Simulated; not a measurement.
# MnPt3: how settings move the results, part 2 of 3

This session on MnPt3 sets out to see how the ratio of density to wavefunction cutoff moves the results, then make a cell with atoms moved and axes strained at random.

DFT PBEsol, scalar-relativistic, plane waves, PAW. Earlier steps stand in the parts before.

## 4. Ratio of density to wavefunction cutoff: 3

input.yaml

```yaml
crystal:
  lattice:
    - [3.897, 0.0, 0.0]
    - [0.0, 3.897, 0.0]
    - [0.0, 0.0, 3.897]
  atoms:
    - { symbol: Mn, position: [0.0, 0.0, 0.0], spin: 4.11 }
    - { symbol: Pt, position: [0.0, 0.5, 0.5], spin: 0.16 }
    - { symbol: Pt, position: [0.5, 0.0, 0.5], spin: 0.16 }
    - { symbol: Pt, position: [0.5, 0.5, 0.0], spin: 0.16 }
basis:
  ecutwfc: 420
  ecutrho_ratio: 3
kpoints:
  mp_grid: { grid: [12, 12, 12] }
hamiltonian:
  xc: pbesol
scf:
  occupations: { method: gaussian, width: 0.1 }
output:
  forces: true
  stress: true
  eigenvalues: true
  populations: true
magnetization:
  spin_polarized: true
```

Started as:

```
$ dft run input.yaml --threads 1 --pin off --max-ram 2560MiB --backend cpu --events-out ev --progress --plain --runs-dir out
```

The log of the run:

```text
Warning: basis.ecutrho_ratio = 3 (ecutrho = 1260 eV) is below the records' recommended 1680 eV
settings of this run that can trade accuracy for cost: basis.ecutrho_ratio < 4. Do not mix this run's numbers with those of runs without the same settings; the input reference describes each key
Warning: RAYON_NUM_THREADS=1 ignored (pool sized by the plan → 1); use --threads N
Engine: dft, x86_64-unknown-linux-gnu
Pseudopotentials: kind: paw
Pseudopotential: Mn, paw, valence charge 15, recommended cutoff 420 eV (normal), Mn.paw
Pseudopotential: Pt, paw, valence charge 18, recommended cutoff 420 eV (normal), Pt.paw
Functional definition: PBEsol
  exchange = pbesol_x
  correlation = pbesol_c
Crystal: 4 atoms, lattice volume = 59.182 Å³
Basis set: ecut = 420 eV, 1189 PW (Γ), exchange–correlation on 60×60×60 points (8 copies of the dense FFT grid, shifted against one another)
Bands: 45, of which v1, the nominal top of the filled ones, is band 35 counted from 1 (34 counted from 0)
Symmetry: 48 space group operations
Space group: Pm-3m (ITA 221), of the structure as read, at distance tolerance 3.9e-5 Å
Magnetic group: BNS 221.92 (UNI 1594), of the structure as read, at distance tolerance 3.9e-5 Å
k-points: 84 of 1728
Non-local potential: Mn, projectors of the file, l = 0: 3, l = 1: 2, l = 2: 3, l = 3: 1
Non-local potential: Pt, projectors of the file, l = 0: 3, l = 1: 2, l = 2: 2, l = 3: 1
PAW form: soft (Blöchl's): semilocal exchange-correlation on the pseudo side does not see the compensation charge
PAW frozen core: Mn, regenerated for the run's functional, and the local potential with it (the file was generated under x = pbe(κ = 0.804, μ = 0.2195149727645171), c = pbe(β = 0.06672455060314922))
PAW frozen core: Pt, regenerated for the run's functional, and the local potential with it (the file was generated under x = pbe(κ = 0.804, μ = 0.2195149727645171), c = pbe(β = 0.06672455060314922))
PAW one-centre angular grid: Mn, 590 points (default); XC on 64 Gauss nodes
PAW one-centre angular grid: Pt, 590 points (default); XC on 64 Gauss nodes
Initial density: superposition of atomic densities (chi_scale 0.1, normalization cell, long waves kept (reshape's long-wave potential 0.00 eV rms))
Starting moments: Σ|m| = 4.59 μB on 4 of 4 sites
Initial wavefunctions: pseudopotential atomic-orbital guess
Functional: x = pbesol(κ = 0.804, μ = 0.12345679012345678), c = pbesol(β = 0.046)
SCF iter   1: F=—  HF=-41022.813246 eV  |F-HF|=—  |Δ(HF+E_count)|=         —  Δρ=7.91e-2 (↑7.10e-2 ↓7.91e-2)  dr2=1.87e1  dr2_m=4.21e-2  M=4.293 μB ∫|m|=4.376 μB  β_m=0.30  ethr=3.10e-3  ⟨swp⟩=5.6  Hψ=24645  notcnv=0  defer=113
Mixer restart at iter 1: flushing history
preconditioner: auto → Kerker (q_TF=auto, 2.799 Å⁻¹)  [metal: Δε(μ)=0.015 eV  Ē_g=9.238 eV  σ=0.100 eV  W_gap=0.08  n_scr=26 (ndim 8)  ℏωp=29.4 eV  f_vac=0.000  D(μ)=2.71/eV (n_scr^D=26)]
spin=Collinear: Kerker preconditioning applied to the charge; magnetization (m = ρ↑ − ρ↓) channel mixes plain (no charge-response kernel on spin).
SCF iter   2: F=—  HF=-41022.542680 eV  |F-HF|=—  |Δ(HF+E_count)|=   2.71e-1  Δρ=5.14e-2 (↑4.07e-2 ↓5.14e-2)  dr2=8.05e0  dr2_m=2.10e-2  M=4.253 μB ∫|m|=4.366 μB  β_m=0.51  ethr=3.10e-3  ⟨swp⟩=2.4  Hψ=13050  notcnv=0  defer=618
SCF iter   3: F=—  HF=-41021.521081 eV  |F-HF|=—  |Δ(HF+E_count)|=    1.02e0  Δρ=1.23e-2 (↑1.18e-2 ↓1.23e-2)  dr2=6.96e-1  dr2_m=1.30e-3  M=4.242 μB ∫|m|=4.415 μB  β_m=0.57  ethr=3.10e-3  ⟨swp⟩=2.5  Hψ=13162  notcnv=0  defer=618
SCF iter   4: F=—  HF=-41021.326742 eV  |F-HF|=—  |Δ(HF+E_count)|=   1.94e-1  Δρ=9.17e-3 (↑8.61e-3 ↓9.17e-3)  dr2=1.15e-1  dr2_m=9.92e-4  M=4.220 μB ∫|m|=4.412 μB  β_m=0.77  ethr=1.01e-3  ⟨swp⟩=2.1  Hψ=10090  notcnv=0  defer=624
SCF iter   5: F=—  HF=-41021.443169 eV  |F-HF|=—  |Δ(HF+E_count)|=   1.16e-1  Δρ=5.38e-3 (↑2.01e-3 ↓5.38e-3)  dr2=2.66e-2  dr2_m=2.14e-3  M=4.201 μB ∫|m|=4.400 μB  β_m=0.89  ethr=1.67e-4  ⟨swp⟩=2.0  Hψ=12382  notcnv=0  defer=624
SCF iter   6: F=—  HF=-41021.456021 eV  |F-HF|=—  |Δ(HF+E_count)|=   1.29e-2  Δρ=2.18e-3 (↑2.18e-3 ↓4.81e-4)  dr2=2.69e-3  dr2_m=4.70e-4  M=4.198 μB ∫|m|=4.403 μB  β_m=0.94  ethr=3.85e-5  ⟨swp⟩=2.0  Hψ=13969  notcnv=0  defer=625
SCF iter   7: F=—  HF=-41021.455708 eV  |F-HF|=—  |Δ(HF+E_count)|=   3.12e-4  Δρ=3.76e-4 (↑3.76e-4 ↓3.15e-4)  dr2=2.42e-4  dr2_m=1.58e-6  M=4.195 μB ∫|m|=4.400 μB  β_m=0.91  ethr=3.90e-6  ⟨swp⟩=2.0  Hψ=9759  notcnv=0  defer=623
SCF iter   8: F=—  HF=-41021.455651 eV  |F-HF|=—  |Δ(HF+E_count)|=   5.71e-5  Δρ=9.09e-5 (↑4.93e-5 ↓9.09e-5)  dr2=9.89e-6  dr2_m=1.25e-6  M=4.194 μB ∫|m|=4.399 μB  β_m=0.96  ethr=3.51e-7  ⟨swp⟩=2.0  Hψ=10156  notcnv=0  defer=623
SCF iter   9: F=—  HF=-41021.455648 eV  |F-HF|=—  |Δ(HF+E_count)|=   2.61e-6  Δρ=4.20e-5 (↑4.20e-5 ↓2.61e-5)  dr2=3.15e-7  dr2_m=5.75e-7  M=4.194 μB ∫|m|=4.399 μB  β_m=0.92  ethr=1.43e-8  ⟨swp⟩=2.0  Hψ=10221  notcnv=0  defer=623
SCF iter  10: F=—  HF=-41021.455648 eV  |F-HF|=—  |Δ(HF+E_count)|=   9.46e-8  Δρ=7.30e-6 (↑7.30e-6 ↓3.59e-6)  dr2=6.31e-8  dr2_m=5.94e-9  M=4.194 μB ∫|m|=4.399 μB  β_m=0.96  ethr=4.57e-10  ⟨swp⟩=2.0  Hψ=10879  notcnv=0  defer=623
SCF iter  11: F=-41021.455648 eV  HF=-41021.455648 eV  |F-HF|=4.98e-8  |Δ(HF+E_count)|=   3.03e-9  Δρ=4.69e-6 (↑4.69e-6 ↓4.02e-6)  dr2=5.24e-8  dr2_m=3.70e-10  M=4.194 μB ∫|m|=4.399 μB  ethr=9.15e-11  ⟨swp⟩=8.1  Hψ=32160  notcnv=0
SCF 1 converged in 11 iterations: F = -41021.455648 eV  dr2 = 5.24e-8
SCF converged after 11 iterations
Magnetization: 4.1937 μB (36.5968 up, 32.4032 down)
Absolute magnetization: 4.4007 μB (∫|ρ↑−ρ↓|, with the PAW one-centre terms)
Spin contamination: 0.2153 ħ² per cell (⟨S²⟩ above its minimum at these occupations)
Per-site moments (μB) at R_I (Å): [(3.7343559248722045, 1.1366829895921402), (0.14517976546917122, 1.1366829895921402), (0.14517976546917138, 1.1366829895921402), (0.14517976546917116, 1.1366829895921402)]
Free energy (F): -41021.455648 eV
Harris-Foulkes:  -41021.455648 eV  (|F-HF|=4.98e-8)
Internal energy: -41021.440198 eV  (E = F + TS)
E sigma→0 (E₀):  -41021.447923 eV
Entropy (-TS):   -0.015450 eV (-3.863 meV/atom)
Fermi energy:    21.340742 eV
--- Per-component energies (eV) ---
  E_band       = -636.673032
  E_kinetic    = 2215.030307
  E_local      = -6253.637144  (includes V_loc(G=0)·N_el)
  E_nonlocal   = 855.643001
  E_hartree    = 2386.716960
  E_xc         = -893.666901
  E_vxc        = -1051.992620  (∫ρ·V_xc dr)
  E_paw        = -29222.225816  (= ΣΔE_a)
  E_vpaw       = -1175.153107  (= ΣTr[D̂ρ^β])
  E_aug_tail   = 0.000616  (compensation charges beyond the density's cutoff)
  E_ewald      = -10110.331814
  E_core_change = 1.030594  (= ΣΔE_core)
  E_smearing   = -0.015450  (= −TS)
  E_closure    = 0.000000  (closes the sum)
  Σ components = -41021.455648   (vs F -41021.455648, Δ=0.00e0)
--- Forces (eV/Å), atoms counted from 1 ---
  atom   1  Mn    -0.00000000    -0.00000000     0.00000000
  atom   2  Pt     0.00000000     0.00000000     0.00000000
  atom   3  Pt     0.00000000     0.00000000     0.00000000
  atom   4  Pt     0.00000000     0.00000000    -0.00000000
  max |Σ_I F_I| component: 1.02e-25 eV/Å
--- Stress (GPa, compression-positive) ---
       -4.428832       0.000000       0.000000
        0.000000      -4.428832       0.000000
        0.000000       0.000000      -4.428832
  P = ⅓ Tr σ = -4.4288 GPa (-44.288 kbar)
--- Band table (eV; the first three rows and the last of 168) ---
  k-point 0 ↑: bands = ["-77.2111", "-77.1747", "-77.1747", "-59.3588", "-31.5693", "-31.5693", "-31.5693", "-31.3294", "-31.3294", "-31.3294", "-31.2271", "-31.2271", "-31.2271", "-28.2184", "-28.2184", "-28.2184", "11.4913", "14.3213", "14.9350", "14.9350", "15.1433", "15.1433", "15.1433", "17.9897", "17.9897", "17.9897", "19.7562", "19.7562", "20.9776", "20.9776", "21.1797", "21.1797", "21.1797", "21.4557", "21.9172", "21.9172", "21.9172", "23.0447", "23.0447", "23.0447", "29.7177", "29.7177", "31.4837", "32.3179", "32.3179"]
  k-point 1 ↑: bands = ["-77.2105", "-77.1752", "-77.1747", "-59.3588", "-31.5660", "-31.5660", "-31.5637", "-31.3303", "-31.3303", "-31.3297", "-31.2331", "-31.2295", "-31.2295", "-28.2189", "-28.2186", "-28.2186", "11.5821", "14.3802", "14.9625", "15.0075", "15.1766", "15.1967", "15.1967", "17.9370", "18.0264", "18.0264", "19.7024", "19.7756", "20.8897", "20.8897", "20.8908", "20.9433", "21.1787", "21.3749", "21.5579", "21.5579", "21.9175", "22.6037", "23.6467", "23.6467", "29.6618", "29.9012", "31.5931", "32.3743", "32.3743"]
  k-point 2 ↑: bands = ["-77.2089", "-77.1768", "-77.1747", "-59.3588", "-31.5566", "-31.5566", "-31.5474", "-31.3332", "-31.3332", "-31.3303", "-31.2506", "-31.2359", "-31.2359", "-28.2203", "-28.2191", "-28.2191", "11.8499", "14.5479", "15.0364", "15.2184", "15.2742", "15.3562", "15.3562", "17.7868", "18.1342", "18.1342", "19.5449", "19.8321", "20.1515", "20.1515", "20.6462", "20.8181", "21.1581", "21.1581", "21.1651", "21.1763", "21.5847", "21.9181", "24.6666", "24.6666", "29.5074", "29.8141", "32.2898", "32.2898", "32.5672"]
  k-point 83 ↓: bands = ["-77.0889", "-77.0889", "-77.0889", "-55.3232", "-31.5954", "-31.3854", "-31.3854", "-31.3854", "-31.1603", "-31.1603", "-31.0910", "-31.0910", "-31.0910", "-24.2622", "-24.2622", "-24.2622", "14.6496", "14.6496", "14.6496", "14.8360", "17.5529", "17.5529", "17.5529", "18.5682", "18.5682", "18.5682", "19.3289", "19.3289", "20.8951", "20.9781", "20.9781", "20.9781", "21.5937", "21.5937", "21.5937", "23.2940", "23.2940", "23.2940", "23.6859", "23.6859", "27.2944", "27.2944", "27.2944", "29.6522", "36.1003"]
--- Löwdin populations: 4 sites ---
  site symbol       q [e]    m [muB]
     0     Mn     14.4669     3.8383
     1     Pt     17.9534     0.1383
     2     Pt     17.9534     0.1383
     3     Pt     17.9534     0.1383
  spilling = 0.009753 (of n_electrons = 69.000000)
settings of this run that can trade accuracy for cost: basis.ecutrho_ratio < 4. Do not mix this run's numbers with those of runs without the same settings; the input reference describes each key
```

Run time: 1.8 min. Hardware: 1 thread of Intel Xeon at 2.50GHz (Skylake/Cascade Lake), shared host; peak memory 0.65 GiB.

This run gives -10255.3620 eV/atom at zero smearing, pressure -4.43 GPa and no gap on the mesh. Site moments in spheres: Mn +3.73, Pt +0.15 (×3) μB; cell moment 4.19 μB. The log warns that the cutoff lies under the recommended one.

## 5. Ratio of density to wavefunction cutoff: 9

Edit input.yaml of step 4 so:

```diff
@@ -12,3 +12,3 @@
   ecutwfc: 420
-  ecutrho_ratio: 3
+  ecutrho_ratio: 9
 kpoints:
```

Started as:

```
$ dft run input.yaml --threads 1 --pin off --max-ram 2560MiB --backend cpu --events-out ev --progress --plain --runs-dir out
```

The log of the run:

```text
Warning: RAYON_NUM_THREADS=1 ignored (pool sized by the plan → 1); use --threads N
Engine: dft, x86_64-unknown-linux-gnu
Pseudopotentials: kind: paw
Pseudopotential: Mn, paw, valence charge 15, recommended cutoff 420 eV (normal), Mn.paw
Pseudopotential: Pt, paw, valence charge 18, recommended cutoff 420 eV (normal), Pt.paw
Functional definition: PBEsol
  exchange = pbesol_x
  correlation = pbesol_c
Crystal: 4 atoms, lattice volume = 59.182 Å³
Basis set: ecut = 420 eV, 1189 PW (Γ), exchange–correlation on 80×80×80 points (8 copies of the dense FFT grid, shifted against one another)
Bands: 45, of which v1, the nominal top of the filled ones, is band 35 counted from 1 (34 counted from 0)
Symmetry: 48 space group operations
Space group: Pm-3m (ITA 221), of the structure as read, at distance tolerance 3.9e-5 Å
Magnetic group: BNS 221.92 (UNI 1594), of the structure as read, at distance tolerance 3.9e-5 Å
k-points: 84 of 1728
Non-local potential: Mn, projectors of the file, l = 0: 3, l = 1: 2, l = 2: 3, l = 3: 1
Non-local potential: Pt, projectors of the file, l = 0: 3, l = 1: 2, l = 2: 2, l = 3: 1
PAW form: soft (Blöchl's): semilocal exchange-correlation on the pseudo side does not see the compensation charge
PAW frozen core: Mn, regenerated for the run's functional, and the local potential with it (the file was generated under x = pbe(κ = 0.804, μ = 0.2195149727645171), c = pbe(β = 0.06672455060314922))
PAW frozen core: Pt, regenerated for the run's functional, and the local potential with it (the file was generated under x = pbe(κ = 0.804, μ = 0.2195149727645171), c = pbe(β = 0.06672455060314922))
PAW one-centre angular grid: Mn, 590 points (default); XC on 64 Gauss nodes
PAW one-centre angular grid: Pt, 590 points (default); XC on 64 Gauss nodes
Initial density: superposition of atomic densities (chi_scale 0.1, normalization cell, long waves kept (reshape's long-wave potential 0.00 eV rms))
Starting moments: Σ|m| = 4.59 μB on 4 of 4 sites
Initial wavefunctions: pseudopotential atomic-orbital guess
Functional: x = pbesol(κ = 0.804, μ = 0.12345679012345678), c = pbesol(β = 0.046)
SCF iter   1: F=—  HF=-41022.812110 eV  |F-HF|=—  |Δ(HF+E_count)|=         —  Δρ=7.91e-2 (↑7.10e-2 ↓7.91e-2)  dr2=1.87e1  dr2_m=4.21e-2  M=4.293 μB ∫|m|=4.376 μB  β_m=0.30  ethr=3.10e-3  ⟨swp⟩=5.5  Hψ=24442  notcnv=0  defer=108
Mixer restart at iter 1: flushing history
preconditioner: auto → Kerker (q_TF=auto, 2.799 Å⁻¹)  [metal: Δε(μ)=0.015 eV  Ē_g=9.238 eV  σ=0.100 eV  W_gap=0.08  n_scr=26 (ndim 8)  ℏωp=29.4 eV  f_vac=0.000  D(μ)=2.71/eV (n_scr^D=26)]
spin=Collinear: Kerker preconditioning applied to the charge; magnetization (m = ρ↑ − ρ↓) channel mixes plain (no charge-response kernel on spin).
SCF iter   2: F=—  HF=-41022.542794 eV  |F-HF|=—  |Δ(HF+E_count)|=   2.69e-1  Δρ=5.14e-2 (↑4.07e-2 ↓5.14e-2)  dr2=8.04e0  dr2_m=2.11e-2  M=4.253 μB ∫|m|=4.366 μB  β_m=0.51  ethr=3.10e-3  ⟨swp⟩=2.5  Hψ=13161  notcnv=0  defer=618
SCF iter   3: F=—  HF=-41021.521363 eV  |F-HF|=—  |Δ(HF+E_count)|=    1.02e0  Δρ=1.23e-2 (↑1.18e-2 ↓1.23e-2)  dr2=6.98e-1  dr2_m=1.31e-3  M=4.242 μB ∫|m|=4.415 μB  β_m=0.57  ethr=3.10e-3  ⟨swp⟩=2.5  Hψ=13185  notcnv=0  defer=618
SCF iter   4: F=—  HF=-41021.326379 eV  |F-HF|=—  |Δ(HF+E_count)|=   1.95e-1  Δρ=9.18e-3 (↑8.62e-3 ↓9.18e-3)  dr2=1.15e-1  dr2_m=9.90e-4  M=4.220 μB ∫|m|=4.413 μB  β_m=0.77  ethr=1.01e-3  ⟨swp⟩=2.1  Hψ=10105  notcnv=0  defer=624
SCF iter   5: F=—  HF=-41021.442986 eV  |F-HF|=—  |Δ(HF+E_count)|=   1.17e-1  Δρ=5.40e-3 (↑2.01e-3 ↓5.40e-3)  dr2=2.67e-2  dr2_m=2.16e-3  M=4.201 μB ∫|m|=4.401 μB  β_m=0.88  ethr=1.67e-4  ⟨swp⟩=2.0  Hψ=12371  notcnv=0  defer=624
SCF iter   6: F=—  HF=-41021.455971 eV  |F-HF|=—  |Δ(HF+E_count)|=   1.30e-2  Δρ=2.17e-3 (↑2.17e-3 ↓4.82e-4)  dr2=2.70e-3  dr2_m=4.68e-4  M=4.198 μB ∫|m|=4.403 μB  β_m=0.94  ethr=3.87e-5  ⟨swp⟩=2.0  Hψ=13989  notcnv=0  defer=625
SCF iter   7: F=—  HF=-41021.455663 eV  |F-HF|=—  |Δ(HF+E_count)|=   3.09e-4  Δρ=3.78e-4 (↑3.78e-4 ↓3.12e-4)  dr2=2.39e-4  dr2_m=1.64e-6  M=4.195 μB ∫|m|=4.400 μB  β_m=0.92  ethr=3.92e-6  ⟨swp⟩=2.0  Hψ=9869  notcnv=0  defer=623
SCF iter   8: F=—  HF=-41021.455605 eV  |F-HF|=—  |Δ(HF+E_count)|=   5.73e-5  Δρ=8.90e-5 (↑4.80e-5 ↓8.90e-5)  dr2=1.01e-5  dr2_m=1.08e-6  M=4.194 μB ∫|m|=4.399 μB  β_m=0.96  ethr=3.47e-7  ⟨swp⟩=2.0  Hψ=10139  notcnv=0  defer=623
SCF iter   9: F=—  HF=-41021.455603 eV  |F-HF|=—  |Δ(HF+E_count)|=   1.88e-6  Δρ=3.60e-5 (↑3.60e-5 ↓2.34e-5)  dr2=2.61e-7  dr2_m=4.34e-7  M=4.194 μB ∫|m|=4.399 μB  β_m=0.93  ethr=1.46e-8  ⟨swp⟩=2.0  Hψ=10274  notcnv=0  defer=623
SCF iter  10: F=—  HF=-41021.455603 eV  |F-HF|=—  |Δ(HF+E_count)|=   7.34e-8  Δρ=6.72e-6 (↑6.72e-6 ↓3.43e-6)  dr2=5.42e-8  dr2_m=4.83e-9  M=4.194 μB ∫|m|=4.399 μB  β_m=0.97  ethr=3.78e-10  ⟨swp⟩=2.0  Hψ=10967  notcnv=0  defer=623
SCF iter  11: F=-41021.455603 eV  HF=-41021.455603 eV  |F-HF|=5.45e-8  |Δ(HF+E_count)|=   1.95e-9  Δρ=5.00e-6 (↑5.00e-6 ↓4.15e-6)  dr2=5.74e-8  dr2_m=4.46e-10  M=4.194 μB ∫|m|=4.399 μB  ethr=7.85e-11  ⟨swp⟩=8.0  Hψ=31834  notcnv=0
SCF 1 converged in 11 iterations: F = -41021.455603 eV  dr2 = 5.74e-8
SCF converged after 11 iterations
Magnetization: 4.1937 μB (36.5968 up, 32.4032 down)
Absolute magnetization: 4.4009 μB (∫|ρ↑−ρ↓|, with the PAW one-centre terms)
Spin contamination: 0.2153 ħ² per cell (⟨S²⟩ above its minimum at these occupations)
Per-site moments (μB) at R_I (Å): [(3.7343540910917987, 1.1366829895921402), (0.14517339006705138, 1.1366829895921402), (0.14517339006705235, 1.1366829895921402), (0.14517339006705135, 1.1366829895921402)]
Free energy (F): -41021.455603 eV
Harris-Foulkes:  -41021.455603 eV  (|F-HF|=5.45e-8)
Internal energy: -41021.440153 eV  (E = F + TS)
E sigma→0 (E₀):  -41021.447878 eV
Entropy (-TS):   -0.015450 eV (-3.863 meV/atom)
Fermi energy:    21.340743 eV
--- Per-component energies (eV) ---
  E_band       = -636.672968
  E_kinetic    = 2215.030335
  E_local      = -6253.636204  (includes V_loc(G=0)·N_el)
  E_nonlocal   = 855.642839
  E_hartree    = 2386.716710
  E_xc         = -893.666930
  E_vxc        = -1051.992652  (∫ρ·V_xc dr)
  E_paw        = -29222.225725  (= ΣΔE_a)
  E_vpaw       = -1175.153015  (= ΣTr[D̂ρ^β])
  E_aug_tail   = 0.000043  (compensation charges beyond the density's cutoff)
  E_ewald      = -10110.331814
  E_core_change = 1.030594  (= ΣΔE_core)
  E_smearing   = -0.015450  (= −TS)
  E_closure    = -0.000000  (closes the sum)
  Σ components = -41021.455603   (vs F -41021.455603, Δ=0.00e0)
--- Forces (eV/Å), atoms counted from 1 ---
  atom   1  Mn    -0.00000000     0.00000000     0.00000000
  atom   2  Pt     0.00000000     0.00000000    -0.00000000
  atom   3  Pt    -0.00000000    -0.00000000    -0.00000000
  atom   4  Pt     0.00000000    -0.00000000     0.00000000
  max |Σ_I F_I| component: 4.68e-29 eV/Å
--- Stress (GPa, compression-positive) ---
       -4.428828      -0.000000       0.000000
       -0.000000      -4.428828       0.000000
        0.000000       0.000000      -4.428828
  P = ⅓ Tr σ = -4.4288 GPa (-44.288 kbar)
--- Band table (eV; the first three rows and the last of 168) ---
  k-point 0 ↑: bands = ["-77.2111", "-77.1747", "-77.1747", "-59.3588", "-31.5693", "-31.5693", "-31.5693", "-31.3294", "-31.3294", "-31.3294", "-31.2271", "-31.2271", "-31.2271", "-28.2184", "-28.2184", "-28.2184", "11.4913", "14.3213", "14.9350", "14.9350", "15.1433", "15.1433", "15.1433", "17.9897", "17.9897", "17.9897", "19.7562", "19.7562", "20.9776", "20.9776", "21.1797", "21.1797", "21.1797", "21.4557", "21.9172", "21.9172", "21.9172", "23.0447", "23.0447", "23.0447", "29.7177", "29.7177", "31.4837", "32.3179", "32.3179"]
  k-point 1 ↑: bands = ["-77.2105", "-77.1752", "-77.1747", "-59.3588", "-31.5660", "-31.5660", "-31.5637", "-31.3303", "-31.3303", "-31.3297", "-31.2331", "-31.2295", "-31.2295", "-28.2189", "-28.2186", "-28.2186", "11.5821", "14.3802", "14.9625", "15.0075", "15.1766", "15.1967", "15.1967", "17.9370", "18.0264", "18.0264", "19.7024", "19.7756", "20.8897", "20.8897", "20.8908", "20.9433", "21.1787", "21.3749", "21.5579", "21.5579", "21.9175", "22.6037", "23.6467", "23.6467", "29.6618", "29.9012", "31.5931", "32.3743", "32.3743"]
  k-point 2 ↑: bands = ["-77.2089", "-77.1768", "-77.1747", "-59.3588", "-31.5566", "-31.5566", "-31.5474", "-31.3332", "-31.3332", "-31.3303", "-31.2506", "-31.2359", "-31.2359", "-28.2203", "-28.2191", "-28.2191", "11.8499", "14.5479", "15.0364", "15.2184", "15.2742", "15.3562", "15.3562", "17.7868", "18.1342", "18.1342", "19.5449", "19.8321", "20.1515", "20.1515", "20.6462", "20.8181", "21.1581", "21.1581", "21.1651", "21.1763", "21.5847", "21.9181", "24.6666", "24.6666", "29.5074", "29.8141", "32.2898", "32.2898", "32.5672"]
  k-point 83 ↓: bands = ["-77.0889", "-77.0889", "-77.0889", "-55.3232", "-31.5954", "-31.3854", "-31.3854", "-31.3854", "-31.1603", "-31.1603", "-31.0910", "-31.0910", "-31.0910", "-24.2622", "-24.2622", "-24.2622", "14.6496", "14.6496", "14.6496", "14.8360", "17.5529", "17.5529", "17.5529", "18.5682", "18.5682", "18.5682", "19.3289", "19.3289", "20.8951", "20.9781", "20.9781", "20.9781", "21.5937", "21.5937", "21.5937", "23.2940", "23.2940", "23.2940", "23.6859", "23.6859", "27.2944", "27.2944", "27.2944", "29.6522", "36.1003"]
--- Löwdin populations: 4 sites ---
  site symbol       q [e]    m [muB]
     0     Mn     14.4669     3.8383
     1     Pt     17.9534     0.1383
     2     Pt     17.9534     0.1383
     3     Pt     17.9534     0.1383
  spilling = 0.009753 (of n_electrons = 69.000000)
```

Run time: 74 s. Hardware: 1 thread of Intel Xeon at 2.50GHz (Skylake/Cascade Lake), shared host; peak memory 0.68 GiB.

This run gives -10255.3620 eV/atom at zero smearing, pressure -4.43 GPa and no gap on the mesh. Site moments in spheres: Mn +3.73, Pt +0.15 (×3) μB; cell moment 4.19 μB.

[end of part 2 of 3]
